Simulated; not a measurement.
# Molecular dynamics of Eu₃TaO₆

Input file:

```yaml
crystal:
  lattice:
    - [8.577215, 4.288608, 4.288608]
    - [4.288608, 8.577215, 4.288608]
    - [4.288608, 4.288608, 8.577215]
  atoms:
    - { symbol: Eu, position: [0.23197828, 0.25877744, 0.25702587] }
    - { symbol: Eu, position: [0.01117337, 0.17394295, 0.2001803] }
    - { symbol: Eu, position: [0.36327845, 0.43417248, 0.30135593] }
    - { symbol: Ta, position: [0.02414418, 0.10184821, -0.10127014] }
    - { symbol: O, position: [0.8169374, 0.33898658, 0.40864583] }
    - { symbol: O, position: [0.34971633, 0.85319608, 0.42772075] }
    - { symbol: O, position: [0.55002023, 0.27319783, 0.08109403] }
    - { symbol: O, position: [0.10244274, 0.76653102, 0.07322443] }
    - { symbol: O, position: [0.33013059, 0.44646027, 0.86448566] }
    - { symbol: O, position: [-0.08393225, 0.4682895, 0.53352798] }
    - { symbol: Eu, position: [0.6919351, 0.80999392, 0.73565546] }
    - { symbol: Eu, position: [0.51533411, 0.63173813, 0.71382749] }
    - { symbol: Eu, position: [1.01225734, 0.80304824, 0.81004164] }
    - { symbol: Ta, position: [0.45057849, 0.46227427, 0.53735667] }
    - { symbol: O, position: [0.38084731, 1.04596601, 0.62309488] }
    - { symbol: O, position: [0.84722703, 0.43349707, 0.85526477] }
    - { symbol: O, position: [0.00327833, 0.67560912, 0.74004517] }
    - { symbol: O, position: [0.44365324, 0.16593546, 0.73296054] }
    - { symbol: O, position: [0.83252143, 1.07302826, 0.26924311] }
    - { symbol: O, position: [0.51758572, 0.56835694, 0.2481591] }
basis:
  ecutwfc: 420.0
kpoints:
  mp_grid: { grid: [2, 2, 2] }
hamiltonian:
  xc: lda
scf:
  occupations: { method: fermi_dirac, width: 0.3 }
  lower_state_search: "off"
md:
  timestep: 0.75
  n_steps: 400
  ensemble: nvt_langevin
  temperature: 2800.0
  initial_velocities: maxwell_boltzmann
  seed: 6098
  friction: 0.02
  temperature_schedule:
    - { n_steps: 300, end_temperature: 300.0 }
    - { n_steps: 100, end_temperature: 300.0 }
```

Command:

```bash
$ dft run input.yaml --threads 2 --pin off --max-ram 5120MiB --backend cpu --events-out ev --progress --plain --runs-dir out
```

It goes on from the last frame of an earlier run, with new velocities.

Output, in part (step lines):

```
md step     0: t =     0.00 fs  T =  2660.0 K (target 2800.0 K)  F+E_penalty+E_count = -77419.89772075 eV  E_kin = 6.876632 eV  (23 SCF iters)
md step     1: t =     0.75 fs  T =  2954.6 K (target 2795.8 K)  F+E_penalty+E_count = -77419.84171283 eV  E_kin = 7.638320 eV  (18 SCF iters)
md step     2: t =     1.50 fs  T =  2871.9 K (target 2787.5 K)  F+E_penalty+E_count = -77419.77220231 eV  E_kin = 7.424521 eV  (17 SCF iters)
md step     3: t =     2.25 fs  T =  2675.4 K (target 2779.2 K)  F+E_penalty+E_count = -77419.71424418 eV  E_kin = 6.916391 eV  (16 SCF iters)
md step     4: t =     3.00 fs  T =  2925.9 K (target 2770.8 K)  F+E_penalty+E_count = -77419.67320059 eV  E_kin = 7.563972 eV  (18 SCF iters)
md step     5: t =     3.75 fs  T =  3036.3 K (target 2762.5 K)  F+E_penalty+E_count = -77419.63834214 eV  E_kin = 7.849325 eV  (13 SCF iters)
md step     6: t =     4.50 fs  T =  3188.7 K (target 2754.2 K)  F+E_penalty+E_count = -77419.60549018 eV  E_kin = 8.243508 eV  (13 SCF iters)
md step     7: t =     5.25 fs  T =  3229.6 K (target 2745.8 K)  F+E_penalty+E_count = -77419.56699584 eV  E_kin = 8.349165 eV  (13 SCF iters)
[... lines left out ...]
md step   400: t =   300.00 fs  T =   511.0 K (target 300.0 K)  F+E_penalty+E_count = -77425.24272407 eV  E_kin = 1.321147 eV  (16 SCF iters)
```

The steps, from the saved trajectory:

```tsv
time (fs)	T (K)	potential energy less start (eV)
0.0	2660	0.000
9.8	3435	0.834
19.5	2618	1.857
29.2	2587	1.327
39.0	3089	0.547
48.8	2780	-0.344
58.5	2366	0.878
68.2	3065	0.309
78.0	2954	-0.631
87.8	2777	-0.872
97.5	2996	-0.690
107.2	2247	0.437
117.0	2021	0.093
126.8	2520	-0.484
136.5	2279	0.300
146.2	2698	-1.054
156.0	2356	-1.748
165.8	1998	-1.876
175.5	2049	-2.342
185.2	1422	-2.412
195.0	1296	-2.773
204.8	1088	-3.440
214.5	933	-4.009
224.2	918	-4.357
234.0	742	-4.482
243.8	676	-4.804
253.5	671	-4.950
263.2	584	-5.018
273.0	581	-5.192
282.8	507	-5.378
292.5	596	-5.407
```

All steps were run. The schedule's set-point averaged 509 K over the second half and the system 1116 K, so it lags behind the ramp. A run of 0.3 ps of so small a system gives no equilibrium averages. Spin polarisation was left off. Limits of this set-up: coarse k mesh, magnetic elements without spin.

Mean squared displacements from the first frame to the last, about the centre of mass: Eu 0.17 Å², Ta 0.17 Å², O 0.67 Å².

Last frame:

```xyz
20
Lattice="8.5772 4.2886 4.2886 4.2886 8.5772 4.2886 4.2886 4.2886 8.5772" Properties=species:S:1:pos:R:3
Eu 4.223 4.014 4.546
Eu 2.076 1.810 2.356
Eu 6.162 6.210 6.532
Ta -0.152 0.149 -0.164
O 10.194 8.111 8.116
O 8.769 10.250 9.029
O 6.424 4.854 4.708
O 4.295 6.798 3.808
O 8.722 7.964 10.580
O 3.222 4.103 6.519
Eu 12.571 12.912 13.042
Eu 10.318 10.297 11.100
Eu 15.077 14.805 15.061
Ta 8.320 8.351 8.647
O 10.352 13.016 12.247
O 12.638 10.627 12.101
O 6.399 9.219 8.701
O 7.597 6.524 8.434
O 13.261 13.222 10.364
O 7.919 8.563 6.710
```

Time of the run: 25 min on 2 threads of AMD EPYC 9R45 96-Core Processor (Zen 5), on a shared host, peak memory 1.3 GiB.
